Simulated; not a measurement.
**Mg: response to strain**

Aim: deform Mg (equal xx and yy strain of -2 %) and compute stress, forces and field gradients with LAPW, PAW and all-electron datasets made for the crystal.

Method: DFT PBE, scalar-relativistic.

### 1 The starting structure

The structure is cubic, space group Fm-3m (No. 225). Conventional cell: a = 4.489 Å, b = 4.489 Å, c = 4.489 Å, α = 90.00°, β = 90.00°, γ = 90.00°. Around Mg (site symmetry m-3m) lie 12 Mg at 3.17 Å.

As a file:

```cif
data_structure
_symmetry_space_group_name_H-M 'P 1'
_symmetry_Int_Tables_number 1
_cell_length_a 3.1739
_cell_length_b 3.1739
_cell_length_c 3.1739
_cell_angle_alpha 60.000
_cell_angle_beta 60.000
_cell_angle_gamma 60.000
_cell_volume 22.61
loop_
_atom_site_label
_atom_site_type_symbol
_atom_site_fract_x
_atom_site_fract_y
_atom_site_fract_z
_atom_site_occupancy
Mg1 Mg 0.00000 0.00000 0.00000 1
```

### 2 After the deformation

Space group Fm-3m before, I4/mmm after.

### 3 LAPW, all electrons

File input.yaml:

```yaml
crystal:
  lattice:
    - [0.0, 2.19937088, 2.244256]
    - [2.19937088, 0.0, 2.244256]
    - [2.19937088, 2.19937088, 0.0]
  atoms:
    - { symbol: Mg, position: [0.0, 0.0, 0.0] }
kpoints:
  mp_grid: { grid: [16, 16, 16] }
  band_path:
    path:
      - [0.0, 0.0, 0.0]
      - [0.0, 0.5, 0.5]
      - [0.25, 0.75, 0.5]
      - [0.0, 0.5, 0.0]
      - [0.0, 0.0, 0.0]
      - [0.5, 0.5, 0.0]
      - [0.37005, 0.62995, 0.0]
      - [-0.37005, 0.37005, 0.0]
      - [0.0, 0.0, 0.0]
    npoints: 5
scf:
  occupations: { method: fermi_dirac, width: 0.03 }
hamiltonian:
  xc: pbe
  pseudopotentials: { kind: all_electron, lapw: { basis_error: 0.001 } }
output:
  forces: true
  stress: true
  eigenvalues: true
```

The run is started by

```sh
dft run input.yaml --threads 1 --pin off --max-ram 3072MiB --backend cpu --events-out ev --progress --plain --runs-dir out
```

The log of the run, cut to the lines that bear on the results:

```text
LAPW: plane waves up to 5.455 Å⁻¹, error target 1.0e-3 eV per atom; small_component_spin mean_spin; Mg in spheres of 1.555 Å, 10 of its electrons in bands, Dirac shells []
[...]
Pseudopotentials: kind: all_electron
Pseudopotential: Mg, LAPW, valence charge 10, Koelling and Harmon's equation, gaussian nucleus
Functional definition: PBE
[...]
Crystal: 1 atoms, lattice volume = 21.712 Å³
Basis set: ecut = 113.36568448040734 eV, 59 PW (Γ), exchange–correlation at level 2
Bands: 9, of which v1, the nominal top of the filled ones, is band 5 counted from 1 (4 counted from 0)
Symmetry: 16 space group operations
Space group: I4/mmm (ITA 139), of the structure as read, at distance tolerance 2.8e-5 Å
k-points: 349 of 4096
[...]
SCF iter   1: F=—  HF=-5451.370782 eV  |F-HF|=—  |Δ(HF+E_count)|=         —  Δρ=7.40e-3  dr2=9.75e-3  ethr=9.76e-5  ⟨swp⟩=3.3  Hψ=25089  notcnv=0
[...]
SCF iter   5: F=-5451.363316 eV  HF=-5451.363316 eV  |F-HF|=3.08e-9  |Δ(HF+E_count)|=   3.15e-7  Δρ=3.38e-6  dr2=1.71e-9  ethr=7.87e-9  ⟨swp⟩=2.0  Hψ=8902  notcnv=0
[...]
NSCF: frozen V_eff on 41 k-points
SCF converged after 5 iterations
Free energy (F): -5451.363316 eV
[...]
E sigma→0 (E₀):  -5451.362530 eV
Entropy (-TS):   -0.001572 eV (-1.572 meV/atom)
Fermi energy:    5.836651 eV
[...]
--- Forces (eV/Å), atoms counted from 1 ---
  atom   1  Mg    -0.00000000     0.00000000     0.00000000
[...]
--- Stress (GPa, compression-positive) ---
        2.484653      -0.000000       0.000000
       -0.000000       2.484653       0.000000
        0.000000       0.000000       2.511542
  P = ⅓ Tr σ = 2.4936 GPa (24.936 kbar)
--- Band table (eV; the first three rows and the last of 349) ---
  k-point 0: bands = ["-70.0716", "-36.8082", "-36.8082", "-36.8060", "-1.3274", "18.4460", "18.5968", "18.5968", "20.7729"]
[...]
```

Run time: 7.6 s. Hardware: 1 thread of Intel Xeon Platinum 8375C at 2.90GHz (Ice Lake), shared host; peak memory 0.3 GiB.

This run gives: pressure 2.49 GPa; no gap.

### 4 PAW on the default files

File input.yaml:

```yaml
crystal:
  lattice:
    - [0.0, 2.19937088, 2.244256]
    - [2.19937088, 0.0, 2.244256]
    - [2.19937088, 2.19937088, 0.0]
  atoms:
    - { symbol: Mg, position: [0.0, 0.0, 0.0] }
kpoints:
  mp_grid: { grid: [16, 16, 16] }
scf:
  occupations: { method: fermi_dirac, width: 0.03 }
hamiltonian:
  xc: pbe
  pseudopotentials: { kind: paw }
output:
  forces: true
  stress: true
  eigenvalues: true
  efg: { contact_densities: true }
```

The run is started by

```sh
dft run input.yaml --threads 1 --pin off --max-ram 3072MiB --backend cpu --events-out ev --progress --plain --runs-dir out
```

The log of the run, cut to the lines that bear on the results:

```text
[...]
Pseudopotentials: kind: paw
Pseudopotential: Mg, paw, valence charge 10, recommended cutoff 420 eV (normal)
[... 1 set-up line as earlier in the session ...]
[...]
Crystal: 1 atoms, lattice volume = 21.712 Å³
Basis set: ecut = 420 eV, 411 PW (Γ), exchange–correlation on 48×48×48 points (8 copies of the dense FFT grid, shifted against one another)
Bands: 9, of which v1, the nominal top of the filled ones, is band 5 counted from 1 (4 counted from 0)
[... 2 set-up lines as earlier in the session ...]
k-points: 349 of 4096
[...]
SCF iter   1: F=—  HF=-1923.778257 eV  |F-HF|=—  |Δ(HF+E_count)|=         —  Δρ=4.48e-4  dr2=1.76e-5  ethr=1.77e-3  ⟨swp⟩=6.0  Hψ=23025  notcnv=0
[...]
SCF iter   6: F=-1923.778382 eV  HF=-1923.778382 eV  |F-HF|=2.73e-11  |Δ(HF+E_count)|=   2.05e-9  Δρ=6.96e-7  dr2=7.15e-11  ethr=6.53e-11  ⟨swp⟩=1.9  Hψ=10375  notcnv=0
[...]
SCF converged after 6 iterations
Free energy (F): -1923.778382 eV
[...]
E sigma→0 (E₀):  -1923.777596 eV
Entropy (-TS):   -0.001572 eV (-1.572 meV/atom)
Fermi energy:    6.109677 eV
[...]
--- Forces (eV/Å), atoms counted from 1 ---
  atom   1  Mg    -0.00000000    -0.00000000    -0.00000000
[...]
--- Stress (GPa, compression-positive) ---
        2.508684      -0.000000       0.000000
       -0.000000       2.508684       0.000000
        0.000000       0.000000       2.535527
  P = ⅓ Tr σ = 2.5176 GPa (25.176 kbar)
--- PAW observables at the nuclei: V_zz in 10²¹ V/m², potentials from the cell's mean, atoms counted from 1 ---
  atom   1  Mg V_zz =    -0.090244   η = 0.0000   by run symmetry: allowed
            electrostatic potential = -1099.214571 V   contact ρ = 7801.101501 e/Å³
--- Band table (eV; the first three rows and the last of 349) ---
  k-point 0: bands = ["-69.7939", "-36.5280", "-36.5280", "-36.5257", "-1.0551", "18.7066", "18.8578", "18.8578", "21.0442"]
[...]
```

Run time: 3.5 s. Hardware: 1 thread of Intel Xeon Platinum 8375C at 2.90GHz (Ice Lake), shared host; peak memory 0.39 GiB.

This run gives: pressure 2.52 GPa; no gap; Vzz Mg -0.09 (η = 0.00) (10²¹ V/m²).

### 5 All-electron PAW on datasets made for the crystal

Edit input.yaml of step 4 so:

```diff
@@ -13,3 +13,3 @@
   xc: pbe
-  pseudopotentials: { kind: paw }
+  pseudopotentials: { kind: all_electron, datasets: crystal }
 output:
```

The run is started by

```sh
dft run input.yaml --threads 1 --pin off --max-ram 3072MiB --backend cpu --events-out ev --progress --plain --runs-dir out
```

The log of the run, cut to the lines that bear on the results:

```text
[...]
[... 1 set-up line as earlier in the session ...]
Pseudopotential: Mg, paw, valence charge 2, recommended cutoff 120 eV (normal), Koelling and Harmon's equation, gaussian nucleus
[... 1 set-up line as earlier in the session ...]
[...]
Crystal: 1 atoms, lattice volume = 21.712 Å³
Basis set: ecut = 120 eV, 61 PW (Γ), exchange–correlation on 24×24×24 points (8 copies of the dense FFT grid, shifted against one another)
Bands: 5, of which v1, the nominal top of the filled ones, is band 1 counted from 1 (0 counted from 0)
[... 2 set-up lines as earlier in the session ...]
k-points: 349 of 4096
[...]
SCF iter   1: F=—  HF=-5451.378295 eV  |F-HF|=—  |Δ(HF+E_count)|=         —  Δρ=1.38e-2  dr2=5.05e-2  ethr=2.46e-3  ⟨swp⟩=3.0  Hψ=10681  notcnv=0
[...]
Past the cutoffs: a stress includes 0.0002 GPa for waves and charges beyond them, in addition to the slope of what the spheres take
In the spheres:  the bands' charges fall short by 2.1e-7 e at most (sound up to 1e-3)
Fermi energy:    5.836652 eV
[...]
  The terms above E_closure are by the made datasets' own strengths, without shells solved beside the bands.
--- Forces (eV/Å), atoms counted from 1 ---
  atom   1  Mg     0.00000000     0.00000000    -0.00000000
[...]
--- Stress (GPa, compression-positive) ---
        2.480251      -0.000000       0.000000
       -0.000000       2.480251       0.000000
        0.000000       0.000000       2.506997
  P = ⅓ Tr σ = 2.4892 GPa (24.892 kbar)
--- PAW observables at the nuclei: V_zz in 10²¹ V/m², potentials from the cell's mean, atoms counted from 1 ---
  atom   1  Mg V_zz =    -0.093704   η = 0.0000   by run symmetry: allowed
            electrostatic potential = -1099.173415 V   contact ρ = 7805.474036 e/Å³
--- Band table (eV; the first three rows and the last of 349) ---
  k-point 0: bands = ["-1.3274", "18.4462", "18.5970"]
[...]
```

Wall time 3.8 s (1 thread of Intel Xeon Platinum 8375C at 2.90GHz (Ice Lake), shared host); peak memory 0.31 GiB.

This run gives: pressure 2.49 GPa; no gap; Vzz Mg -0.09 (η = 0.00) (10²¹ V/m²).

### 6 Side by side

Stress (GPa, compression positive):

```tsv
method	xx	yy	zz	yz	xz	xy
LAPW	2.48	2.48	2.51	0.00	0.00	0.00
PAW	2.51	2.51	2.54	0.00	0.00	0.00
crystal datasets	2.48	2.48	2.51	0.00	0.00	0.00
```

```
          method  pressure (GPa)  Vzz Mg (10²¹ V/m²)  SCF cycles, all passes
            LAPW            2.49                   –                       5
             PAW            2.52               -0.09                       6
crystal datasets            2.49               -0.09                       5
```

### 7 Outcome

| quantity | value |
| --- | --- |
| pressure | LAPW 2.49, PAW 2.52, crystal datasets 2.49 GPa |
| largest shear or deviatoric stress (LAPW) | 0.02 GPa |

**Reading.** The largest part of the stress beyond the pressure is 0.02 GPa in size, in the zz component. No run of the undeformed cell stands beside it, so the pressure holds what the given cell had before the change. PAW: stress within 0.02 GPa of LAPW. Crystal datasets: stress within 0.01 GPa of LAPW.
